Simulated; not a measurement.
# BGeH₃ (singlet): correlated methods under varied settings

What do other methods and options give for BGeH₃ (singlet) at this geometry, and how long do they take?

Program: an electronic-structure code, Gaussian basis. Level of theory: the settings change from run to run. These are calculated values, not measurements.

23 further runs of the same task are left out: 1 for a mislabelled method, 2 for a known fault of the program, 8 that didn't finish, 12 set aside as unsound or not needed.

**1. The geometry**

The geometry is a PBE0/def2-TZVP stationary point (not a proven minimum) of the parent state, kept for this charge and spin. No spin-orbit coupling is included. The filled d shell of Ge may be among the frozen orbitals whatever the setting's name suggests; the logs give the count.

5 atoms, charge 0, spin multiplicity 1.

Atoms are counted from 1 here; the program's logs count them from 0.

Bond lengths: Ge1–B2 2.042 Å, Ge1–H3 1.540 Å, Ge1–H4 1.541 Å, Ge1–H5 1.540 Å. Angles: B2–Ge1–H3 113.2°, B2–Ge1–H4 102.7°, B2–Ge1–H5 113.2°, H3–Ge1–H4 109.4°, H3–Ge1–H5 108.8°, H4–Ge1–H5 109.4°.

**2. BCCD(T) on UHF/cc-pVDZ**

Input file in.yaml:

```yaml
crystal:
  periodic: [false, false, false]
  atoms:
    - {symbol: Ge, position_ang: [-0.001461, 0.000000, 0.237148]}
    - {symbol: B, position_ang: [0.029551, 0.000003, -1.804248]}
    - {symbol: H, position_ang: [0.648910, 1.252233, 0.854533]}
    - {symbol: H, position_ang: [-1.509666, -0.000094, 0.552300]}
    - {symbol: H, position_ang: [0.649065, -1.252153, 0.854532]}
basis:
  gaussian: {orbitals: cc-pVDZ}
magnetization: {spin_polarized: true, initial_magnetization: 0}
correlation: {method: bccd_t, electrons: outside_noble_gas}
scf: {omitted_lower_state_checks: [cluster_reference]}
```

The run is started by

```
dft run in.yaml --threads 1 --pin off --events-out ev --progress --plain --max-ram 2393MiB
```

The log of the run, shortened:

```text
Functional definition: HF
  name "HF"
  cite "Fock, Z. Phys. 61, 126 (1930) doi:10.1007/BF01340294"
  parent pbe
[...]
588 factors; integrals over basis functions are off by at most 9.6e-4 eV
[...]
mean field -57188.03192006 eV, -2101.6214096218 hartree, gradient 4.7e-6 eV, S^2 0.665084; 11 other end points of the search recorded, 0 dependent functions left out
15 core orbitals not correlated: weight in the atoms' cores, before any rotation towards them, 0.999 or more for the frozen orbitals, at most 0.000 for the correlated occupied ones
reference -57188.03192006 eV, -2101.6214096218 hartree; 5, 5 occupied and 36, 36 virtual orbitals, 588 factors
second order -3.79556800 eV of doubles, -0.00000000 eV of singles
cycle   1  -4.59021026 eV  change   -7.9e-1 eV  update   7.8e-2
[...]
cycle  23  -5.13641015 eV  change   -1.0e-6 eV  update   4.3e-6
perturbative correction -0.14805068 eV, -0.0054407623 hartree
Total energy: -57193.31638089 eV, -2101.8156099756 hartree
Checks for a lower state left out: cluster_reference
```

It took 6 s on 1 thread of Arm Neoverse V1, shared host.

From the report: ⟨S²⟩ of the determinant 0.665 (pure singlet: 0.00); correlation -5.2845 eV; largest double amplitude 0.10. The determinant is far from a pure spin state, so its energy mixes those of several spin states (harmless only where they are near-degenerate, as at dissociation).

**3. BCCD(T) on RHF/cc-pVDZ**

in.yaml, as its differences from that of step 2:

```diff
@@ -10,4 +10,4 @@
   gaussian: {orbitals: cc-pVDZ}
-magnetization: {spin_polarized: true, initial_magnetization: 0}
-correlation: {method: bccd_t, electrons: outside_noble_gas}
-scf: {omitted_lower_state_checks: [cluster_reference]}
+magnetization: {spin_polarized: false}
+correlation: {method: bccd_t, electrons: valence, diis_vectors: 1}
+accuracy: high
```

Launched as before.

The log of the run, shortened:

```text
Functional definition: HF
  name "HF"
  cite "Fock, Z. Phys. 61, 126 (1930) doi:10.1007/BF01340294"
  parent pbe
[...]
1261 factors; integrals over basis functions are off by at most 4.5e-9 eV
[...]
mean field -57187.68774209 eV, -2101.6087613149 hartree, gradient 5.1e-8 eV, S^2 0.000000; 0 other end points of the search recorded, 0 dependent functions left out; unrestricted orbitals would lower it
10 core orbitals not correlated: weight in the atoms' cores, before any rotation towards them, 1.000 or more for the frozen orbitals, at most 0.000 for the correlated occupied ones
reference -57187.68774209 eV, -2101.6087613149 hartree; 10, 10 occupied and 36, 36 virtual orbitals, 1261 factors
second order -4.78649318 eV of doubles, -0.00000000 eV of singles
cycle   1  -5.61335860 eV  change   -8.3e-1 eV  update   8.8e-2
[...]
cycle  45  -6.06252202 eV  change  -6.5e-10 eV  update   1.5e-9
perturbative correction -0.18921081 eV, -0.0069533690 hartree
Total energy: -57193.93947493 eV, -2101.8385082589 hartree
```

Wall time 4.9 s (1 thread of Arm Neoverse V1, shared host).

From the report: correlation -6.2517 eV; largest double amplitude 0.10.

**4. CISD/def2-SVP**

in.yaml, as its differences from that of step 3:

```diff
@@ -9,5 +9,5 @@
 basis:
-  gaussian: {orbitals: cc-pVDZ}
-magnetization: {spin_polarized: false}
-correlation: {method: bccd_t, electrons: valence, diis_vectors: 1}
+  gaussian: {orbitals: def2-SVP}
+correlation: {active_space: {ras: {orbitals: [10, 0, 41], electrons: 20, max_holes: 2, max_particles: 2}, fixed_orbitals: true}}
 accuracy: high
+output: {forces: true}
```

The command is unchanged.

The log of the run, shortened:

```text
Functional definition: HF
  name "HF"
  cite "Fock, Z. Phys. 61, 126 (1930) doi:10.1007/BF01340294"
  parent pbe
[...]
1281 factors; integrals over basis functions are off by at most 4.5e-9 eV
[...]
mean field -57180.70326161 eV, -2101.3520863915 hartree, gradient 5.0e-8 eV, S^2 0.000000; 0 other end points of the search recorded, 0 dependent functions left out
reference -57180.70326161 eV, -2101.3520863915 hartree; 20, 20 occupied and 41, 41 virtual orbitals, 1281 factors
state -57188.62363188 eV, -2101.6431546303 hartree
[...]
Total energy: -57188.62363188 eV, -2101.6431546303 hartree
Atom 0 at    -0.001461     0.000000     0.237148 Å, force    -0.026411    -0.000002     1.496239 eV/Å
Atom 1 at     0.029551     0.000003    -1.804248 Å, force     0.119282     0.000008    -1.525226 eV/Å
Atom 2 at     0.648910     1.252233     0.854533 Å, force    -0.100778    -0.134283    -0.056209 eV/Å
Atom 3 at    -1.509666    -0.000094     0.552300 Å, force     0.108702     0.000007     0.141406 eV/Å
Atom 4 at     0.649065    -1.252153     0.854532 Å, force    -0.100794     0.134271    -0.056209 eV/Å
Dipole moment:     0.047883     0.000003     0.330994 e Å
```

It took 11 s on 1 thread of Arm Neoverse V1, shared host; peak memory 0.32 GiB.

From the report: 122,493 determinants.

**5. CCSD/aug-cc-pVDZ**

in.yaml, as its differences from that of step 4:

```diff
@@ -9,5 +9,6 @@
 basis:
-  gaussian: {orbitals: def2-SVP}
-correlation: {active_space: {ras: {orbitals: [10, 0, 41], electrons: 20, max_holes: 2, max_particles: 2}, fixed_orbitals: true}}
-accuracy: high
+  gaussian: {orbitals: aug-cc-pVDZ}
+magnetization: {spin_polarized: false}
+hamiltonian: {xc: {name: PBE}}
+correlation: {method: ccsd, electrons: outside_noble_gas}
 output: {forces: true}
```

Launched as before.

The log of the run, shortened:

```text
Functional definition: PBE
  name "PBE"
  cite "Perdew, Burke & Ernzerhof, Phys. Rev. Lett. 77, 3865 (1996) doi:10.1103/PhysRevLett.77.3865"
  parent pbe
[...]
889 factors; integrals over basis functions are off by at most 7.0e-4 eV
[...]
mean field -57227.86697319 eV, -2103.0853208233 hartree, gradient 1.8e-6 eV, S^2 0.000000; 0 other end points of the search recorded, 0 dependent functions left out; unrestricted orbitals would lower it
[...]
unrestricted determinant -57188.09078968 eV, -2101.6235730405 hartree, S^2 0.6551
15 core orbitals not correlated: weight in the atoms' cores, before any rotation towards them, 0.999 or more for the frozen orbitals, at most 0.000 for the correlated occupied ones
reference -57186.89282400 eV, -2101.5795486140 hartree; 5, 5 occupied and 66, 66 virtual orbitals, 889 factors
second order -4.70076573 eV of doubles, -0.39288168 eV of singles
cycle   1  -5.76743577 eV  change   -6.8e-1 eV  update   8.3e-2
[...]
cycle  14  -6.18841222 eV  change    3.8e-6 eV  update   3.6e-6
[...]
Total energy: -57193.08123623 eV, -2101.8069685685 hartree
Atom 0 at    -0.001461     0.000000     0.237148 Å, force     0.037210     0.000002     1.517924 eV/Å
Atom 1 at     0.029551     0.000003    -1.804248 Å, force     0.108174     0.000008    -1.893686 eV/Å
Atom 2 at     0.648910     1.252233     0.854533 Å, force     0.049140     0.155851     0.089991 eV/Å
Atom 3 at    -1.509666    -0.000094     0.552300 Å, force    -0.243682    -0.000015     0.195781 eV/Å
Atom 4 at     0.649065    -1.252153     0.854532 Å, force     0.049159    -0.155845     0.089991 eV/Å
Dipole moment:     0.046966     0.000003     0.294895 e Å
```

It took 13 s on 1 thread of Arm Neoverse V1, shared host; peak memory 0.26 GiB.

From the report: correlation -6.1884 eV; T1 0.031; largest double amplitude 0.07. The orbitals are Kohn-Sham ones, so correlation energy and T1 don't compare with those on Hartree-Fock orbitals.

**6. CASSCF(2,10)/6-31G**

in.yaml, as its differences from that of step 5:

```diff
@@ -9,6 +9,4 @@
 basis:
-  gaussian: {orbitals: aug-cc-pVDZ}
-magnetization: {spin_polarized: false}
-hamiltonian: {xc: {name: PBE}}
-correlation: {method: ccsd, electrons: outside_noble_gas}
-output: {forces: true}
+  gaussian: {orbitals: 6-31G}
+correlation: {active_space: {window: {electrons: 2, orbitals: 10}}}
+accuracy: high
```

Launched as before.

The log of the run, shortened:

```text
Functional definition: HF
  name "HF"
  cite "Fock, Z. Phys. 61, 126 (1930) doi:10.1007/BF01340294"
  parent pbe
[...]
876 factors; integrals over basis functions are off by at most 4.0e-9 eV
[...]
mean field -57178.52259786 eV, -2101.2719484768 hartree, gradient 3.8e-8 eV, S^2 0.000000; 0 other end points of the search recorded, 0 dependent functions left out
reference -57178.52259786 eV, -2101.2719484768 hartree; 20, 20 occupied and 24, 24 virtual orbitals, 876 factors
state -57179.55079584 eV, -2101.3097340557 hartree
[...]
Total energy: -57179.55079584 eV, -2101.3097340557 hartree
```

It took 2 min on 1 thread of Arm Neoverse V1, shared host.

From the report: 100 determinants; active occupations 1.86, 0.07, 0.06, 0.01, 0.00, 0.00, 0.00, 0.00, 0.00, 0.00.

**7. All runs side by side**

Where basis and cores are those of an earlier RCCSDT(Q)/cc-pVDZ run (-57193.3555 eV), and the state is the same kind, the miss against it is given.

| level | correlated | functions | energy (eV) | from RCCSDT(Q) (meV) | time |
| --- | --- | --- | --- | --- | --- |
| BCCD(T) on UHF/cc-pVDZ | outside noble gas | 56 | -57193.3164 | 39.1 | 6 s |
| BCCD(T) on RHF/cc-pVDZ | valence | 56 | -57193.9395 |  | 4.9 s |
| CISD/def2-SVP | valence | 61 | -57188.6236 |  | 11 s |
| CCSD/aug-cc-pVDZ (on PBE orbitals) | outside noble gas | 86 | -57193.0812 |  | 13 s |
| CASSCF(2,10)/6-31G |  | 44 | -57179.5508 |  | 2 min |

**8. Summary of results**

```
quantity                          value
    runs                              5
quickest  BCCD(T) on RHF/cc-pVDZ, 4.9 s
 slowest      CASSCF(2,10)/6-31G, 2 min
```

What this shows: Total energies in different bases, with other cores or another treatment of relativity can't be set against each other. CASSCF(2,10)/6-31G took 25 times as long as BCCD(T) on RHF/cc-pVDZ; the jobs differ in more than the method.
